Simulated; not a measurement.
# In3Se: energy landscapes, part 2 of 3

Aim: for In3Se, relax the cell, disturb the structure and relax it again and break the symmetry and see whether a relaxation comes back.

DFT r2SCAN, scalar-relativistic, plane waves, PAW. Earlier steps stand in the parts before.

## 4. Changed: mp_grid.grid [7, 7, 7], preconditioner none

input.yaml reads:

```yaml
crystal:
  lattice:
    - [4.7432691255, 0.0, 0.0]
    - [0.0, 4.7432691255, 0.0]
    - [0.0, 0.0, 4.7432691255]
  atoms:
    - { symbol: In, position: [0.0, 0.5, 0.5] }
    - { symbol: In, position: [0.5, 0.0, 0.5] }
    - { symbol: In, position: [0.5, 0.5, 0.0] }
    - { symbol: Se, position: [0.0, 0.0, 0.0] }
basis:
  ecutwfc: 500
kpoints:
  mp_grid: { grid: [7, 7, 7] }
hamiltonian:
  xc: r2scan
scf:
  occupations: { method: gaussian, width: 0.1 }
  mixing: { preconditioner: none }
output:
  forces: true
  eigenvalues: true
  stress: true
```

Started as:

```bash
$ dft run input.yaml --threads 2 --pin off --max-ram 5120MiB --backend cpu --events-out ev --progress --plain --runs-dir out
```

The program printed (excerpt; [...] marks lines left out):

```text
Warning: RAYON_NUM_THREADS=2 ignored (pool sized by the plan → 2); use --threads N
[...]
Pseudopotentials: kind: paw
Pseudopotential: In, paw, valence charge 13, recommended cutoff 500 eV (meta_gga), In.paw
Pseudopotential: Se, paw, valence charge 16, recommended cutoff 500 eV (meta_gga), Se.paw
Functional definition: r2SCAN
[...]
Crystal: 4 atoms, lattice volume = 106.717 Å³
[...]
--- Forces (eV/Å), atoms counted from 1 ---
  atom   1  In     0.00000000     0.00000000     0.00000000
  atom   2  In     0.00000000    -0.00000000     0.00000000
  atom   3  In     0.00000000    -0.00000000    -0.00000000
  atom   4  Se    -0.00000000     0.00000000     0.00000000
[...]
--- Stress (GPa, compression-positive) ---
        0.107991       0.000000       0.000000
        0.000000       0.107991       0.000000
        0.000000       0.000000       0.107991
  P = ⅓ Tr σ = 0.1080 GPa (1.080 kbar)
--- Band table (eV; the first three rows and the last of 20) ---
[...]
```

It took 6.2 s on 2 threads of Intel Xeon Platinum 8259CL at 2.50GHz (Skylake/Cascade Lake), shared host; peak memory 0.66 GiB.

| run | ending | energy change | pressure (GPa) | gap (eV) | force (eV/Å) | cycles | time |
| --- | --- | --- | --- | --- | --- | --- | --- |
| step 3 | converged | 0 | 0.0 | 0.00 | 0.00 | - | 60 s |
| variant | converged | +1.9 meV/atom | 0.1 | 0.00 | 0.00 | 8 | 6.2 s |

Changing the k-point mesh and mixing moves the energy by +1.9 meV/atom. Mixing only sets the path, so the shift comes from the other change. The energy is not variational in the mesh, so the sign tells nothing. The other settings changed steer the path, not the converged energy, so the shift is the mesh's.

## 5. The reference: the undisturbed cell on the scan's mesh

input.yaml reads:

```yaml
crystal:
  lattice:
    - [4.7432691255, 0.0, 0.0]
    - [0.0, 4.7432691255, 0.0]
    - [0.0, 0.0, 4.7432691255]
  atoms:
    - { symbol: In, position: [0.0, 0.5, 0.5] }
    - { symbol: In, position: [0.5, 0.0, 0.5] }
    - { symbol: In, position: [0.5, 0.5, 0.0] }
    - { symbol: Se, position: [0.0, 0.0, 0.0] }
basis:
  ecutwfc: 500
kpoints:
  mp_grid: { grid: [8, 8, 8] }
hamiltonian:
  xc: r2scan
scf:
  occupations: { method: gaussian, width: 0.15 }
output:
  forces: true
  stress: true
  eigenvalues: true
```

Started as:

```bash
$ dft run input.yaml --threads 2 --pin off --max-ram 5120MiB --backend cpu --events-out ev --progress --plain --runs-dir out
```

The program printed:

```text
Warning: RAYON_NUM_THREADS=2 ignored (pool sized by the plan → 2); use --threads N
[... 10 set-up lines as earlier in the session ...]
Crystal: 4 atoms, lattice volume = 106.717 Å³
Basis set: ecut = 500 eV, 2721 PW (Γ), exchange–correlation on 144×144×144 points (64 copies of the dense FFT grid, shifted against one another)
Bands: 33, of which v1, the nominal top of the filled ones, is band 28 counted from 1 (27 counted from 0)
[... 1 set-up line as earlier in the session ...]
Space group: Pm-3m (ITA 221), of the structure as read, at distance tolerance 4.7e-5 Å
k-points: 35 of 512
[... 10 set-up lines as earlier in the session ...]
SCF iter   1: F=—  HF=-22314.054272 eV  |F-HF|=—  |Δ(HF+E_count)|=         —  Δρ=7.02e-3  dr2=4.95e-2  dr2_τ=2.00e-3  ethr=1.77e-3  ⟨swp⟩=6.9  Hψ=4842  notcnv=0
preconditioner: auto → Kerker (q_TF=auto, 2.443 Å⁻¹)  [metal: Δε(μ)=0.024 eV  Ē_g=14.636 eV  σ=0.150 eV  W_gap=0.09  n_scr=26 (ndim 8)  ℏωp=24.1 eV  f_vac=0.000  D(μ)=1.36/eV (n_scr^D=6)]
SCF iter   2: F=—  HF=-22314.065319 eV  |F-HF|=—  |Δ(HF+E_count)|=   1.10e-2  Δρ=3.21e-3  dr2=1.46e-2  dr2_τ=3.59e-4  ethr=9.00e-5  ⟨swp⟩=2.0  Hψ=2212  notcnv=0  defer=1
SCF iter   3: F=—  HF=-22314.064704 eV  |F-HF|=—  |Δ(HF+E_count)|=   6.15e-4  Δρ=1.19e-3  dr2=2.89e-3  dr2_τ=2.59e-5  ethr=2.66e-5  ⟨swp⟩=2.7  Hψ=2100  notcnv=0  defer=1
SCF iter   4: F=—  HF=-22314.064997 eV  |F-HF|=—  |Δ(HF+E_count)|=   2.93e-4  Δρ=5.02e-4  dr2=6.34e-4  dr2_τ=7.71e-6  ethr=5.25e-6  ⟨swp⟩=2.2  Hψ=2085  notcnv=0  defer=1
SCF iter   5: F=—  HF=-22314.065033 eV  |F-HF|=—  |Δ(HF+E_count)|=   3.64e-5  Δρ=2.42e-4  dr2=1.79e-4  dr2_τ=2.25e-6  ethr=1.15e-6  ⟨swp⟩=2.0  Hψ=1927  notcnv=0  defer=1
SCF iter   6: F=—  HF=-22314.065057 eV  |F-HF|=—  |Δ(HF+E_count)|=   2.39e-5  Δρ=8.23e-5  dr2=1.26e-5  dr2_τ=1.20e-7  ethr=3.25e-7  ⟨swp⟩=2.0  Hψ=1503  notcnv=0  defer=1
SCF iter   7: F=—  HF=-22314.065067 eV  |F-HF|=—  |Δ(HF+E_count)|=   9.49e-6  Δρ=2.59e-5  dr2=1.10e-6  dr2_τ=8.99e-9  ethr=2.29e-8  ⟨swp⟩=2.0  Hψ=1412  notcnv=0  defer=1
SCF iter   8: F=-22314.065068 eV  HF=-22314.065068 eV  |F-HF|=2.55e-8  |Δ(HF+E_count)|=   1.13e-6  Δρ=4.96e-6  dr2=3.52e-8  dr2_τ=1.23e-9  ethr=1.82e-10  ⟨swp⟩=7.2  Hψ=5506  notcnv=0
SCF 1 converged in 8 iterations: F = -22314.065068 eV  dr2 = 3.52e-8
SCF converged after 8 iterations
Free energy (F): -22314.065068 eV
Harris-Foulkes:  -22314.065068 eV  (|F-HF|=2.55e-8)
Internal energy: -22314.049753 eV  (E = F + TS)
E sigma→0 (E₀):  -22314.057411 eV
Entropy (-TS):   -0.015315 eV (-3.829 meV/atom)
Fermi energy:    9.416699 eV
--- Per-component energies (eV) ---
  E_band       = -499.109452
  E_kinetic    = 838.484646
  E_local      = -5675.732458  (includes V_loc(G=0)·N_el)
  E_nonlocal   = 504.127134
  E_hartree    = 2472.453199
  E_xc         = -703.544618
  E_vxc        = -428.549365  (∫ρ·V_xc dr)
  E_paw        = -14464.839007  (= ΣΔE_a)
  E_vpaw       = -710.168163  (= ΣTr[D̂ρ^β])
  E_aug_tail   = -0.000187  (compensation charges beyond the density's cutoff)
  E_vtau       = 27.829142  (kinetic-family band-sum trace: ∫τ·v_τ [+ j·A + Jᵃ·Aᵃ] dr)
  E_ewald      = -5286.130331
  E_core_change = 1.131867  (= ΣΔE_core)
  E_smearing   = -0.015315  (= −TS)
  E_closure    = -0.000000  (closes the sum)
  Σ components = -22314.065068   (vs F -22314.065068, Δ=0.00e0)
--- Forces (eV/Å), atoms counted from 1 ---
  atom   1  In     0.00000000    -0.00000000    -0.00000000
  atom   2  In     0.00000000    -0.00000000     0.00000000
  atom   3  In     0.00000000    -0.00000000    -0.00000000
  atom   4  Se    -0.00000000     0.00000000     0.00000000
  max |Σ_I F_I| component: 1.14e-28 eV/Å
--- Stress (GPa, compression-positive) ---
        0.015735      -0.000000       0.000000
       -0.000000       0.015735       0.000000
        0.000000       0.000000       0.015735
  P = ⅓ Tr σ = 0.0157 GPa (0.157 kbar)
--- Band table (eV; the first three rows and the last of 35) ---
  k-point 0: bands = ["-39.0694", "-39.0694", "-39.0694", "-39.0691", "-39.0691", "-6.1078", "-6.1013", "-6.1013", "-6.1013", "-5.9765", "-5.9765", "-5.8254", "-5.8254", "-5.8254", "-5.7202", "-5.7202", "-5.6929", "-5.6141", "-5.6141", "-5.6141", "-4.0824", "1.9257", "5.7822", "5.7822", "5.7822", "7.2907", "7.2907", "10.5410", "10.5410", "10.5410", "13.9454", "13.9454", "13.9454"]
  k-point 1: bands = ["-39.0694", "-39.0694", "-39.0694", "-39.0691", "-39.0691", "-6.0984", "-6.0923", "-6.0855", "-6.0855", "-5.9747", "-5.9664", "-5.8283", "-5.8268", "-5.8268", "-5.7305", "-5.7199", "-5.7014", "-5.6338", "-5.6338", "-5.6140", "-4.0534", "1.8628", "5.2913", "5.8771", "5.8771", "7.3592", "7.8879", "10.4300", "10.4300", "10.4741", "13.2516", "13.5920", "13.5920"]
  k-point 2: bands = ["-39.0694", "-39.0694", "-39.0694", "-39.0691", "-39.0691", "-6.0912", "-6.0500", "-6.0401", "-6.0401", "-5.9697", "-5.9385", "-5.8356", "-5.8306", "-5.8306", "-5.7609", "-5.7258", "-5.7187", "-5.6881", "-5.6881", "-5.6140", "-3.9794", "1.6856", "4.7063", "6.1377", "6.1377", "7.5476", "8.3916", "10.0487", "10.0487", "10.9164", "12.1586", "13.2674", "13.2674"]
  k-point 34: bands = ["-39.0694", "-39.0694", "-39.0694", "-39.0691", "-39.0691", "-6.1266", "-6.0011", "-6.0011", "-6.0011", "-5.9757", "-5.9757", "-5.9757", "-5.7868", "-5.7868", "-5.7642", "-5.7642", "-5.7642", "-5.6646", "-5.6646", "-5.6646", "-3.3832", "4.8650", "4.8650", "4.8650", "4.9210", "4.9210", "4.9210", "5.8472", "12.6865", "12.6865", "12.6865", "18.0318", "18.0318"]
```

It took 9.8 s on 2 threads of Intel Xeon Platinum 8259CL at 2.50GHz (Skylake/Cascade Lake), shared host; peak memory 0.69 GiB.

The reference gives a free energy of -22314.0651 eV, pressure 0.02 GPa, largest force 0.000 eV/Å and gap on the mesh none (metal).

## 6. Breaking the symmetry

All atoms moved at random, sigma 0.02 Å a component, cell strained at random, sigma 0.03. Displacements in the unstrained cell, with the mean shift removed:

```csv
atom,ux (Å),uy (Å),uz (Å)
In1,0.000,-0.033,0.007
In2,0.009,0.004,-0.022
In3,-0.008,0.001,0.011
Se4,-0.001,0.027,0.005
```

Strain (xx, yy, zz, yz, xz, xy; engineering shear): (0.0786, -0.0543, -0.0365, 0.0395, 0.0093, -0.0894).

## 7. Single point of the disturbed structure

input.yaml reads:

```yaml
crystal:
  lattice:
    - [5.1161919423, -0.2119728062, 0.0219565651]
    - [-0.2119728062, 4.4856676454, 0.0937492186]
    - [0.0219565651, 0.0937492186, 4.5701278676]
  atoms:
    - { symbol: In, position: [-5.87446e-05, 0.493101048, 0.5014425445] }
    - { symbol: In, position: [0.501835629, 0.0009388228, 0.4952605177] }
    - { symbol: In, position: [0.4983346953, 0.5002747959, 0.0022545035] }
    - { symbol: Se, position: [-0.0001115797, 0.0056853333, 0.0010424344] }
basis:
  ecutwfc: 500
kpoints:
  mp_grid: { grid: [8, 8, 8] }
hamiltonian:
  xc: r2scan
scf:
  occupations: { method: gaussian, width: 0.15 }
output:
  forces: true
  stress: true
  eigenvalues: true
```

Started as:

```bash
$ dft run input.yaml --threads 2 --pin off --max-ram 5120MiB --backend cpu --events-out ev --progress --plain --runs-dir out
```

The program printed (excerpt; [...] marks lines left out):

```text
Warning: RAYON_NUM_THREADS=2 ignored (pool sized by the plan → 2); use --threads N
[...]
[... 4 set-up lines as earlier in the session ...]
[...]
Crystal: 4 atoms, lattice volume = 104.629 Å³
[...]
--- Forces (eV/Å), atoms counted from 1 ---
  atom   1  In     0.01070307     0.03789910     0.01214316
  atom   2  In    -0.02664813    -0.08015820     0.05412450
  atom   3  In     0.00013273     0.03456052    -0.06343992
  atom   4  Se     0.01581240     0.00769698    -0.00282697
[...]
--- Stress (GPa, compression-positive) ---
        0.567853       0.004043       0.461613
        0.004044       1.168156      -0.613292
        0.461613      -0.613292       0.958500
  P = ⅓ Tr σ = 0.8982 GPa (8.982 kbar)
--- Band table (eV; the first three rows and the last of 260) ---
[...]
```

Run time: 93 s. Hardware: 2 threads of Intel Xeon Platinum 8259CL at 2.50GHz (Skylake/Cascade Lake), shared host; peak memory 1.2 GiB.

## 8. Changing settings: symmetry.detect false, accuracy low, ecutwfc left out

input.yaml, as its differences from that of step 7:

```diff
@@ -10,4 +10,3 @@
     - { symbol: Se, position: [-0.0001115797, 0.0056853333, 0.0010424344] }
-basis:
-  ecutwfc: 500
+  symmetry: { detect: false }
 kpoints:
@@ -20,3 +19,4 @@
   forces: true
+  eigenvalues: true
   stress: true
-  eigenvalues: true
+accuracy: low
```

Started as:

```bash
$ dft run input.yaml --threads 2 --pin off --max-ram 5120MiB --backend cpu --events-out ev --progress --plain --runs-dir out
```

The program printed (excerpt; [...] marks lines left out):

```text
settings of this run that can trade accuracy for cost: accuracy: low. Do not mix this run's numbers with those of runs without the same settings; the input reference describes each key
Warning: RAYON_NUM_THREADS=2 ignored (pool sized by the plan → 2); use --threads N
[...]
[... 2 set-up lines as earlier in the session ...]
[...]
  atom   4  Se     0.01581228     0.00769762    -0.00282637
[...]
--- Stress (GPa, compression-positive) ---
        0.567867       0.004057       0.461611
        0.004057       1.168206      -0.613297
        0.461611      -0.613297       0.958541
  P = ⅓ Tr σ = 0.8982 GPa (8.982 kbar)
--- Band table (eV; the first three rows and the last of 260) ---
[...]
settings of this run that can trade accuracy for cost: accuracy: low. Do not mix this run's numbers with those of runs without the same settings; the input reference describes each key
```

Run time: 85 s. Hardware: 2 threads of Intel Xeon Platinum 8259CL at 2.50GHz (Skylake/Cascade Lake), shared host; peak memory 1.1 GiB.

| run | ending | energy change | pressure (GPa) | gap (eV) | force (eV/Å) | cycles | time |
| --- | --- | --- | --- | --- | --- | --- | --- |
| step 7 | converged | 0 | 0.9 | 0.00 | 0.10 | 8 | 93 s |
| variant | converged | +0.1 meV/atom | 0.9 | 0.00 | 0.10 | 8 | 85 s |

Changing the use of symmetry and accuracy level hardly moves the energy: +0.1 meV/atom.

[end of part 2 of 3]
